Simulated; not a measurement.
# P4C: one candidate of a structure search, part 2 of 3

Where does this trial cell of P4C go when cell and atoms are let free?

DFT PBE, scalar-relativistic, plane waves, PAW. Earlier steps stand in the parts before.

### Step 4. Rough relaxation on the coarse mesh

input.yaml

```yaml
crystal:
  lattice:
    - [-3.25918573, 3.25918573, 1.99732587]
    - [3.25918573, -3.25918573, 1.99732587]
    - [3.25918573, 3.25918573, -1.99732587]
  atoms:
    - { symbol: P, position: [0.60154496, 0.79538827, 0.39693323] }
    - { symbol: P, position: [0.79538827, 0.39845504, 0.19384331] }
    - { symbol: P, position: [0.20461173, 0.60154496, 0.80615669] }
    - { symbol: P, position: [0.39845504, 0.20461173, 0.60306677] }
    - { symbol: C, position: [0.0, 0.0, 0.0] }
basis:
  ecutwfc: 420
kpoints:
  mp_grid: { grid: [6, 6, 6] }
hamiltonian:
  xc: pbe
scf:
  occupations: { method: gaussian, width: 0.1 }
  lower_state_search: "off"
output:
  forces: true
  stress: true
  eigenvalues: true
relax:
  adjacent_minimum: "off"
  f_tol: 0.04
  max_steps: 70
  cell: { stress_tol: 0.4 }
```

Started as:

```bash
dft run input.yaml --threads 1 --pin off --max-ram 2560MiB --backend cpu --events-out ev --progress --plain --runs-dir out
```

What it wrote:

```text
Warning: RAYON_NUM_THREADS=1 ignored (pool sized by the plan → 1); use --threads N
Engine: dft, x86_64-unknown-linux-gnu
Pseudopotentials: kind: paw
Pseudopotential: P, paw, valence charge 5, recommended cutoff 420 eV (normal), P.paw
Pseudopotential: C, paw, valence charge 4, recommended cutoff 420 eV (normal), C.paw
Functional definition: PBE
  parameter kappa = 0.804
  parameter beta = 0.06672455060314922
  exchange = pbe_x(kappa = kappa, mu = beta*pi^2/3)
  correlation = pbe_c(beta = beta)
Crystal: 5 atoms, lattice volume = 84.865 Å³
Basis set: ecut = 420 eV, 1671 PW (Γ), exchange–correlation on 72×72×72 points (8 copies of the dense FFT grid, shifted against one another)
Bands: 17, of which v1, the nominal top of the filled ones, is band 12 counted from 1 (11 counted from 0)
Symmetry: 8 space group operations
Space group: I4/m (ITA 87), of the structure as read, at distance tolerance 4.4e-5 Å
k-points: 36 of 216
Non-local potential: P, projectors of the file, l = 0: 2, l = 1: 2, l = 2: 2
Non-local potential: C, projectors of the file, l = 0: 2, l = 1: 2, l = 2: 1
PAW form: soft (Blöchl's): semilocal exchange-correlation on the pseudo side does not see the compensation charge
PAW one-centre angular grid: P, 110 points (default); XC on 64 Gauss nodes
PAW one-centre angular grid: C, 110 points (default); XC on 64 Gauss nodes
Initial density: superposition of atomic densities (neutral atoms: chi_scale 0, normalization atom), corrected by the library's trained network
Initial wavefunctions: pseudopotential atomic-orbital guess
Functional: x = pbe(κ = 0.804, μ = 0.2195149727645171), c = pbe(β = 0.06672455060314922)
SCF iter   1: F=—  HF=-3264.510442 eV  |F-HF|=—  |Δ(HF+E_count)|=         —  Δρ=1.63e-3  dr2=1.75e-3  ethr=1.77e-3  ⟨swp⟩=8.1  Hψ=4085  notcnv=0
preconditioner: auto → Kerker (q_TF=auto, 2.210 Å⁻¹)  [metal: Δε(μ)=0.027 eV  Ē_g=7.026 eV  σ=0.100 eV  W_gap=0.15  n_scr=16 (ndim 8)  ℏωp=19.7 eV  f_vac=0.000  D(μ)=3.46/eV (n_scr^D=32)]
SCF iter   2: F=—  HF=-3264.508889 eV  |F-HF|=—  |Δ(HF+E_count)|=   1.55e-3  Δρ=8.97e-4  dr2=4.60e-4  ethr=7.29e-6  ⟨swp⟩=2.8  Hψ=1389  notcnv=0  defer=1
SCF iter   3: F=—  HF=-3264.509200 eV  |F-HF|=—  |Δ(HF+E_count)|=   3.11e-4  Δρ=1.15e-4  dr2=7.91e-6  ethr=1.91e-6  ⟨swp⟩=2.9  Hψ=1069  notcnv=0  defer=1
SCF iter   4: F=—  HF=-3264.509200 eV  |F-HF|=—  |Δ(HF+E_count)|=   1.59e-7  Δρ=3.95e-5  dr2=1.17e-6  ethr=3.29e-8  ⟨swp⟩=2.6  Hψ=1008  notcnv=0  defer=1
iter 5 did not close the SCF: its close was put off for the readings that it lacked (scf_convergence_deferred on its scf_iter line)
SCF iter   5: F=-3264.509200 eV  HF=-3264.509200 eV  |F-HF|=2.39e-9  |Δ(HF+E_count)|=   2.99e-7  Δρ=7.92e-6  dr2=6.13e-8  ethr=4.88e-9  ⟨swp⟩=2.1  Hψ=1047  notcnv=0  defer=1
SCF iter   6: F=-3264.509200 eV  HF=-3264.509200 eV  |F-HF|=2.66e-10  |Δ(HF+E_count)|=   7.13e-9  Δρ=1.05e-6  dr2=7.51e-10  ethr=2.55e-10  ⟨swp⟩=5.6  Hψ=3450  notcnv=0
SCF 1 converged in 6 iterations: F = -3264.509200 eV  dr2 = 7.51e-10
relax step   1: F+E_penalty+E_count = -3264.50920049 eV  Δ(F+E_penalty+E_count) = +0.000e0 eV  max|allowed force component| = 3.525e-1 eV/Å  Δτ_max = 0.0000 Å  P = -15.999 GPa  Ω = 84.865 Å³  (6 SCF iters, dr2 threshold 1.00e-7 eV, accepted)
Crystal: 5 atoms, lattice volume = 73.125 Å³
Basis set: ecut = 420 eV, 1407 PW (Γ), exchange–correlation on 72×72×72 points (8 copies of the dense FFT grid, shifted against one another)
Initial density: handed on by an earlier stage of this run
Initial wavefunctions: those handed on with the density
iter 1 solved again at ethr=3.71e-4 eV; its pass at ethr=3.10e-3 eV (dr2=8.91e-2 eV) is discarded
SCF iter   1: F=—  HF=-3265.571738 eV  |F-HF|=—  |Δ(HF+E_count)|=         —  Δρ=8.45e-3  dr2=8.89e-2  ethr=3.71e-4  ⟨swp⟩=1.1  Hψ=4729  notcnv=0
preconditioner: auto → Kerker (q_TF=auto, 2.266 Å⁻¹)  [metal: Δε(μ)=0.047 eV  Ē_g=7.710 eV  σ=0.100 eV  W_gap=0.25  n_scr=16 (ndim 8)  ℏωp=21.3 eV  f_vac=0.000  D(μ)=2.65/eV (n_scr^D=16)]
SCF iter   2: F=—  HF=-3265.562820 eV  |F-HF|=—  |Δ(HF+E_count)|=   8.92e-3  Δρ=4.28e-3  dr2=2.26e-2  ethr=3.71e-4  ⟨swp⟩=1.0  Hψ=613  notcnv=0
SCF iter   3: F=—  HF=-3265.559938 eV  |F-HF|=—  |Δ(HF+E_count)|=   2.88e-3  Δρ=4.08e-4  dr2=7.74e-5  ethr=9.41e-5  ⟨swp⟩=1.8  Hψ=677  notcnv=0
SCF iter   4: F=—  HF=-3265.559970 eV  |F-HF|=—  |Δ(HF+E_count)|=   3.13e-5  Δρ=4.30e-5  dr2=1.12e-6  ethr=3.23e-7  ⟨swp⟩=2.2  Hψ=974  notcnv=0
iter 5 did not close the SCF: its close was put off for the readings that it lacked (scf_convergence_deferred on its scf_iter line)
SCF iter   5: F=-3265.559970 eV  HF=-3265.559970 eV  |F-HF|=2.86e-9  |Δ(HF+E_count)|=   4.38e-7  Δρ=1.28e-5  dr2=1.10e-7  ethr=4.66e-9  ⟨swp⟩=2.3  Hψ=1004  notcnv=0
SCF iter   6: F=-3265.559970 eV  HF=-3265.559970 eV  |F-HF|=1.36e-12  |Δ(HF+E_count)|=   1.48e-8  Δρ=1.70e-6  dr2=1.64e-9  ethr=4.58e-10  ⟨swp⟩=3.2  Hψ=2912  notcnv=0
SCF 2 converged in 6 iterations: F = -3265.559970 eV  dr2 = 1.64e-9
relax step   2: F+E_penalty+E_count = -3265.55997008 eV  Δ(F+E_penalty+E_count) = -1.051e0 eV  max|allowed force component| = 5.957e-1 eV/Å  Δτ_max = 0.0333 Å  P = -9.828 GPa  Ω = 73.125 Å³  energy of the carried Pulay correction = +5.205e-3 eV  (6 SCF iters, dr2 threshold 5.00e-7 eV, accepted)
Crystal: 5 atoms, lattice volume = 63.187 Å³
Basis set: ecut = 420 eV, 1239 PW (Γ), exchange–correlation on 72×72×72 points (8 copies of the dense FFT grid, shifted against one another)
iter 1 solved again at ethr=6.96e-4 eV; its pass at ethr=3.10e-3 eV (dr2=1.67e-1 eV) is discarded
SCF iter   1: F=—  HF=-3266.243153 eV  |F-HF|=—  |Δ(HF+E_count)|=         —  Δρ=1.41e-2  dr2=1.66e-1  ethr=6.96e-4  ⟨swp⟩=1.0  Hψ=4701  notcnv=0
preconditioner: auto → Kerker (q_TF=auto, 2.322 Å⁻¹)  [metal: Δε(μ)=0.063 eV  Ē_g=8.626 eV  σ=0.100 eV  W_gap=0.35  n_scr=16 (ndim 8)  ℏωp=22.9 eV  f_vac=0.000  D(μ)=1.73/eV (n_scr^D=16)]
SCF iter   2: F=—  HF=-3266.224160 eV  |F-HF|=—  |Δ(HF+E_count)|=   1.90e-2  Δρ=7.56e-3  dr2=4.70e-2  ethr=6.92e-4  ⟨swp⟩=1.0  Hψ=612  notcnv=0
SCF iter   3: F=—  HF=-3266.216287 eV  |F-HF|=—  |Δ(HF+E_count)|=   7.87e-3  Δρ=8.51e-4  dr2=3.90e-4  ethr=1.96e-4  ⟨swp⟩=2.1  Hψ=791  notcnv=0
SCF iter   4: F=—  HF=-3266.216265 eV  |F-HF|=—  |Δ(HF+E_count)|=   2.29e-5  Δρ=1.36e-4  dr2=8.73e-6  ethr=1.63e-6  ⟨swp⟩=2.5  Hψ=1006  notcnv=0
iter 5 did not close the SCF: its close was put off for the readings that it lacked (scf_convergence_deferred on its scf_iter line)
SCF iter   5: F=-3266.216265 eV  HF=-3266.216265 eV  |F-HF|=2.21e-8  |Δ(HF+E_count)|=   4.76e-7  Δρ=2.06e-5  dr2=2.36e-7  ethr=3.64e-8  ⟨swp⟩=2.1  Hψ=943  notcnv=0
SCF iter   6: F=-3266.216265 eV  HF=-3266.216265 eV  |F-HF|=9.36e-10  |Δ(HF+E_count)|=   3.62e-8  Δρ=2.94e-6  dr2=3.51e-9  ethr=9.85e-10  ⟨swp⟩=2.6  Hψ=2483  notcnv=0
SCF 3 converged in 6 iterations: F = -3266.216265 eV  dr2 = 3.51e-9
relax step   3: F+E_penalty+E_count = -3266.21626505 eV  Δ(F+E_penalty+E_count) = -6.563e-1 eV  max|allowed force component| = 9.631e-1 eV/Å  Δτ_max = 0.1151 Å  P = +2.443 GPa  Ω = 63.187 Å³  energy of the carried Pulay correction = +1.026e-2 eV  (6 SCF iters, dr2 threshold 5.00e-7 eV, accepted)
[... from here on, the SCF cycles and remarks between the steps are left out ...]
relax step   4: F+E_penalty+E_count = -3266.61580795 eV  Δ(F+E_penalty+E_count) = -3.995e-1 eV  max|allowed force component| = 1.177e-1 eV/Å  Δτ_max = 0.1772 Å  P = +19.648 GPa  Ω = 59.179 Å³  energy of the carried Pulay correction = +1.249e-2 eV  (6 SCF iters, dr2 threshold 5.00e-7 eV, accepted)
relax step   5: F+E_penalty+E_count = -3267.22295620 eV  Δ(F+E_penalty+E_count) = -6.071e-1 eV  max|allowed force component| = 3.770e-1 eV/Å  Δτ_max = 0.1125 Å  P = +16.330 GPa  Ω = 63.370 Å³  energy of the carried Pulay correction = +1.016e-2 eV  (6 SCF iters, dr2 threshold 5.00e-7 eV, accepted)
relax step   6: F+E_penalty+E_count = -3267.70381687 eV  Δ(F+E_penalty+E_count) = -4.809e-1 eV  max|allowed force component| = 7.953e-1 eV/Å  Δτ_max = 0.0426 Å  P = +0.413 GPa  Ω = 72.700 Å³  energy of the carried Pulay correction = +5.407e-3 eV  (6 SCF iters, dr2 threshold 5.00e-7 eV, accepted)
relax step   7: F+E_penalty+E_count = -3267.86097062 eV  Δ(F+E_penalty+E_count) = -1.572e-1 eV  max|allowed force component| = 5.799e-1 eV/Å  Δτ_max = 0.1906 Å  P = +1.538 GPa  Ω = 81.170 Å³  energy of the carried Pulay correction = +1.558e-3 eV  (7 SCF iters, dr2 threshold 5.00e-7 eV, accepted)
relax step   8: F+E_penalty+E_count = -3267.91861238 eV  Δ(F+E_penalty+E_count) = -5.764e-2 eV  max|allowed force component| = 1.427e-1 eV/Å  Δτ_max = 0.0510 Å  P = -0.854 GPa  Ω = 79.668 Å³  energy of the carried Pulay correction = +2.212e-3 eV  (7 SCF iters, dr2 threshold 5.00e-7 eV, accepted)
relax step   9: F+E_penalty+E_count = -3267.95167409 eV  Δ(F+E_penalty+E_count) = -3.306e-2 eV  max|allowed force component| = 1.417e-1 eV/Å  Δτ_max = 0.0561 Å  P = -0.307 GPa  Ω = 78.922 Å³  energy of the carried Pulay correction = +2.541e-3 eV  (6 SCF iters, dr2 threshold 5.00e-7 eV, accepted)
relax step  10: F+E_penalty+E_count = -3267.98044710 eV  Δ(F+E_penalty+E_count) = -2.877e-2 eV  max|allowed force component| = 6.524e-2 eV/Å  Δτ_max = 0.0771 Å  P = -0.726 GPa  Ω = 79.271 Å³  energy of the carried Pulay correction = +2.387e-3 eV  (6 SCF iters, dr2 threshold 5.00e-7 eV, accepted)
relax step  11: F+E_penalty+E_count = -3267.97489951 eV  Δ(F+E_penalty+E_count) = +5.548e-3 eV  max|allowed force component| = 3.119e-1 eV/Å  Δτ_max = 0.1328 Å  P = +0.202 GPa  Ω = 77.859 Å³  energy of the carried Pulay correction = +3.015e-3 eV  (7 SCF iters, dr2 threshold 5.00e-7 eV, rejected (line search))
relax step  12: F+E_penalty+E_count = -3267.99450277 eV  Δ(F+E_penalty+E_count) = -1.406e-2 eV  max|allowed force component| = 5.435e-2 eV/Å  Δτ_max = 0.0253 Å  P = -0.322 GPa  Ω = 78.647 Å³  energy of the carried Pulay correction = +2.663e-3 eV  (7 SCF iters, accepted)
relax step  13: F+E_penalty+E_count = -3267.99932176 eV  Δ(F+E_penalty+E_count) = -4.819e-3 eV  max|allowed force component| = 2.901e-2 eV/Å  Δτ_max = 0.0209 Å  P = +0.021 GPa  Ω = 78.017 Å³  energy of the carried Pulay correction = +2.944e-3 eV  (6 SCF iters, dr2 threshold 4.55e-7 eV, accepted)
relax step  14: F+E_penalty+E_count = -3267.99666058 eV  Δ(F+E_penalty+E_count) = +2.661e-3 eV  max|allowed force component| = 1.607e-1 eV/Å  Δτ_max = 0.0881 Å  P = +0.232 GPa  Ω = 78.034 Å³  energy of the carried Pulay correction = +2.937e-3 eV  (8 SCF iters, rejected (line search))
relax step  15: F+E_penalty+E_count = -3268.00099551 eV  Δ(F+E_penalty+E_count) = -1.674e-3 eV  max|allowed force component| = 3.073e-2 eV/Å  Δτ_max = 0.0431 Å  P = +0.111 GPa  Ω = 78.351 Å³  energy of the carried Pulay correction = +2.795e-3 eV  (8 SCF iters, accepted)
Initial wavefunctions: pseudopotential atomic-orbital guess (no wavefunctions were taken with the density)
iter 1 solved again at ethr=3.35e-7 eV; its pass at ethr=3.10e-3 eV (dr2=8.05e-5 eV) is discarded
SCF iter   1: F=—  HF=-3268.002286 eV  |F-HF|=—  |Δ(HF+E_count)|=         —  Δρ=1.38e-4  dr2=1.54e-6  ethr=3.35e-7  ⟨swp⟩=3.3  Hψ=5733  notcnv=0
preconditioner: auto → Kerker (q_TF=auto, 2.240 Å⁻¹)  [metal: Δε(μ)=0.014 eV  Ē_g=9.099 eV  σ=0.100 eV  W_gap=0.08  n_scr=16 (ndim 8)  ℏωp=20.6 eV  f_vac=0.000  D(μ)=2.02/eV (n_scr^D=16)]
SCF iter   2: F=—  HF=-3268.002294 eV  |F-HF|=—  |Δ(HF+E_count)|=   7.23e-6  Δρ=7.34e-5  dr2=3.91e-7  ethr=6.41e-9  ⟨swp⟩=2.1  Hψ=996  notcnv=0
SCF iter   3: F=—  HF=-3268.002298 eV  |F-HF|=—  |Δ(HF+E_count)|=   4.19e-6  Δρ=9.89e-6  dr2=5.72e-8  ethr=1.63e-9  ⟨swp⟩=2.0  Hψ=1049  notcnv=0
SCF iter   4: F=-3268.002298 eV  HF=-3268.002298 eV  |F-HF|=5.43e-10  |Δ(HF+E_count)|=   3.21e-8  Δρ=1.26e-6  dr2=2.92e-10  ethr=1.33e-11  ⟨swp⟩=4.8  Hψ=3292  notcnv=0
SCF 16 converged in 4 iterations: F = -3268.002298 eV  dr2 = 2.92e-10
relax step  16: F+E_penalty+E_count = -3268.00229788 eV  Δ(F+E_penalty+E_count) = -1.302e-3 eV  max|allowed force component| = 3.007e-2 eV/Å  Δτ_max = 0.0000 Å  P = +0.142 GPa  Ω = 78.351 Å³  stress off target by 2.13e-1 GPa  SCF on the basis re-selected at this cell (its energy is not comparable with the rows above)  (4 SCF iters)
basis re-selected at this cell: Δ(F+E_penalty+E_count) = -1.302e-3 eV, ΔP = +0.030 GPa vs the last step (what re-selecting the basis moved, of the pressure what is left beyond the Pulay correction that the steps carried, after the strain that the cell walked since its last selection, with what the two solves' SCF thresholds leave and, on support functions, any second-order correction that the steps lacked; it is no measure of the basis error at this ecutwfc). This SCF's stress stands 2.13e-1 GPa from its target on what of the cell is left free (relax.cell.stress_tol is 4.00e-1 GPa) and its largest allowed force component is 3.01e-2 eV/Å (relax.f_tol is 4.00e-2 eV/Å): within both
SCF converged after 4 iterations
Free energy (F): -3268.002298 eV
Harris-Foulkes:  -3268.002298 eV  (|F-HF|=5.43e-10)
Internal energy: -3267.992213 eV  (E = F + TS)
E sigma→0 (E₀):  -3267.997256 eV
Entropy (-TS):   -0.010085 eV (-2.017 meV/atom)
Fermi energy:    8.425522 eV
--- Per-component energies (eV) ---
  E_band       = 39.816074
  E_kinetic    = 364.592728
  E_local      = -408.766034  (includes V_loc(G=0)·N_el)
  E_nonlocal   = 161.369482
  E_hartree    = 129.414087
  E_xc         = -293.140409
  E_vxc        = -301.771948  (∫ρ·V_xc dr)
  E_paw        = -2374.509827  (= ΣΔE_a)
  E_vpaw       = -34.436210  (= ΣTr[D̂ρ^β])
  E_aug_tail   = 0.000018  (compensation charges beyond the density's cutoff)
  E_ewald      = -846.952258
  E_smearing   = -0.010085  (= −TS)
  E_closure    = -0.000000  (closes the sum)
  Σ components = -3268.002298   (vs F -3268.002298, Δ=0.00e0)
--- Forces (eV/Å), atoms counted from 1 ---
  atom   1  P      0.03006531     0.02281365     0.00000000
  atom   2  P     -0.02281365     0.03006531    -0.00000000
  atom   3  P      0.02281365    -0.03006531     0.00000000
  atom   4  P     -0.03006531    -0.02281365     0.00000000
  atom   5  C      0.00000000    -0.00000000    -0.00000000
  max |Σ_I F_I| component: 5.55e-17 eV/Å
--- Stress (GPa, compression-positive) ---
        0.213130      -0.000000      -0.000000
        0.000000       0.213130       0.000000
       -0.000000       0.000000      -0.000762
  P = ⅓ Tr σ = 0.1418 GPa (1.418 kbar)
--- Band table (eV; the first three rows and the last of 36) ---
  k-point 0: bands = ["-8.2878", "-3.2288", "-1.7956", "-1.7956", "-0.8939", "4.0359", "4.6302", "4.6753", "5.7118", "5.7118", "6.5459", "6.5459", "8.0755", "8.0755", "10.5246", "13.5299", "13.8745"]
  k-point 1: bands = ["-8.1718", "-3.9465", "-1.9144", "-1.7398", "0.1902", "3.7750", "4.0081", "4.4970", "5.6974", "6.2433", "6.3157", "7.2802", "8.1155", "8.4459", "11.1552", "12.7073", "13.0997"]
  k-point 2: bands = ["-7.8799", "-4.9716", "-1.9127", "-1.6181", "1.8596", "3.2121", "3.4371", "4.1071", "5.6690", "6.1244", "7.3263", "7.6784", "8.4279", "9.6240", "10.7583", "11.5615", "12.2788"]
  k-point 35: bands = ["-6.8314", "-5.3259", "-5.3259", "1.2789", "2.5991", "2.7957", "4.2020", "4.2020", "5.6217", "7.0069", "8.6658", "8.9885", "9.0176", "9.0176", "10.3979", "10.3979", "10.8566"]
--- Relaxed structure (15 steps of the walk, 13 accepted, 1 SCFs on fresh bases) ---
  F+E_penalty+E_count = -3268.00229788 eV   max|allowed force component| = 3.007e-2 eV/Å   (the final SCF, on the basis selected at the relaxed cell)
  cell:  # Å, volume = 78.3512 Å³
    - [-3.3877697960882727, 3.3877697960882727, 1.7067028442585201]
    - [3.3877697960882727, -3.3877697960882727, 1.7067028442585201]
    - [3.3877697960882727, 3.3877697960882727, -1.7067028442585201]
  atoms:
    - { symbol: P, position: [0.647563232939103, 0.6895606720788294, 0.33712390501793255] }
    - { symbol: P, position: [0.6895606720788295, 0.352436767060897, 0.041997439139726506] }
    - { symbol: P, position: [0.31043932792117035, 0.6475632329391028, 0.9580025608602731] }
    - { symbol: P, position: [0.352436767060897, 0.31043932792117046, 0.6628760949820675] }
    - { symbol: C, position: [6.919337238169144e-19, 3.991925329712972e-19, 1.091126256788212e-18] }
```

Wall time 66 s (1 thread of Intel Xeon at 2.70GHz, shared host); peak memory 0.4 GiB.

Step by step:

```
step  energy from step 1 (eV/cell)  largest force component (eV/Å)  pressure (GPa)  volume (Å³)
   1                        0.0000                          0.3525          -16.00        84.86
   2                       -1.0508                          0.5957           -9.83        73.13
   3                       -1.7071                          0.9631            2.44        63.19
   4                       -2.1066                          0.1177           19.65        59.18
   5                       -2.7138                          0.3770           16.33        63.37
   6                       -3.1946                          0.7953            0.41        72.70
   7                       -3.3518                          0.5799            1.54        81.17
   8                       -3.4094                          0.1427           -0.85        79.67
   9                       -3.4425                          0.1417           -0.31        78.92
  10                       -3.4712                          0.0652           -0.73        79.27
  11                       -3.4657                          0.3119            0.20        77.86
  12                       -3.4853                          0.0544           -0.32        78.65
  13                       -3.4901                          0.0290            0.02        78.02
  14                       -3.4875                          0.1607            0.23        78.03
  15                       -3.4918                          0.0307            0.11        78.35
  16                       -3.4931                          0.0301            0.14        78.35
```

Step 1 is the start. Step 16 repeats the geometry before it on a plane-wave basis chosen anew for that cell, so its energy need not be comparable with the rows above. Steps 11, 14 were tried and not accepted.

Lengths and angles in the start's conventional setting:

|  | before | after | change |
| --- | --- | --- | --- |
| a (Å) | 6.518 | 6.776 | +3.9 % |
| b (Å) | 6.518 | 6.776 | +3.9 % |
| c (Å) | 3.995 | 3.413 | -14.6 % |
| volume (Å³/atom) | 16.97 | 15.67 | -7.7 % |
| shortest distance (Å) | 2.843 | 2.302 | -19.0 % |
| space group (0.01 Å) | I4/m | I4/m | same |

Forces and stress were held to the start's 8 operations: a distortion of lower symmetry was not tested.

### Step 5. Spin check on a coarse mesh

input.yaml

```yaml
crystal:
  lattice:
    - [-3.3877697961, 3.3877697961, 1.7067028443]
    - [3.3877697961, -3.3877697961, 1.7067028443]
    - [3.3877697961, 3.3877697961, -1.7067028443]
  atoms:
    - { symbol: P, position: [0.3524367671, 0.6895606721, 0.0419974391] }
    - { symbol: P, position: [0.3104393279, 0.3524367671, 0.662876095] }
    - { symbol: P, position: [0.6895606721, 0.6475632329, 0.337123905] }
    - { symbol: P, position: [0.6475632329, 0.3104393279, 0.9580025609] }
    - { symbol: C, position: [0.0, 0.0, 0.0], spin: 1.0 }
basis:
  ecutwfc: 420
kpoints:
  mp_grid: { grid: [6, 6, 6] }
hamiltonian:
  xc: pbe
scf:
  occupations: { method: gaussian, width: 0.1 }
  lower_state_search: "off"
output:
  forces: true
  stress: true
  eigenvalues: true
  populations: true
magnetization:
  spin_polarized: true
```

Started as:

```bash
dft run input.yaml --threads 1 --pin off --max-ram 2560MiB --backend cpu --events-out ev --progress --plain --runs-dir out
```

What it wrote (excerpt; [...] marks lines left out):

```text
[...]
SCF converged after 15 iterations
Magnetization: -0.0000 μB (12.0000 up, 12.0000 down)
Absolute magnetization: 0.0000 μB (∫|ρ↑−ρ↓|, with the PAW one-centre terms)
Spin contamination: 0.0000 ħ² per cell (⟨S²⟩ above its minimum at these occupations)
[...]
  k-point 0 ↑: bands = ["-8.2878", "-3.2288", "-1.7956", "-1.7956", "-0.8939", "4.0359", "4.6301", "4.6753", "5.7118", "5.7118", "6.5459", "6.5459", "8.0755", "8.0755", "10.5246", "13.5299", "13.8745", "13.8745"]
[...]
--- Löwdin populations: 5 sites ---
  site symbol       q [e]    m [muB]
     0      P      4.7098     0.0000
     1      P      4.7098     0.0000
     2      P      4.7098     0.0000
     3      P      4.7098     0.0000
     4      C      4.6602    -0.0000
  spilling = 0.020864 (of n_electrons = 24.000000)
```

Wall time 12 s (1 thread of Intel Xeon at 2.70GHz, shared host); peak memory 0.41 GiB.

Site by site:

```tsv
atom	Löwdin electrons
P1	4.71
P2	4.71
P3	4.71
P4	4.71
C5	4.66
```

The Löwdin counts miss 0.50 of the 24 electrons, which the atomic orbitals do not span, so they are no charges.

The same cell is solved with trial moments on C. The largest site moment that stays is 0.00 μB and the cell's total 0.00 μB. The workflow keeps spin only above 0.25 μB on a site, so the next run goes without spin.

(Part 2 of 3 ends here.)
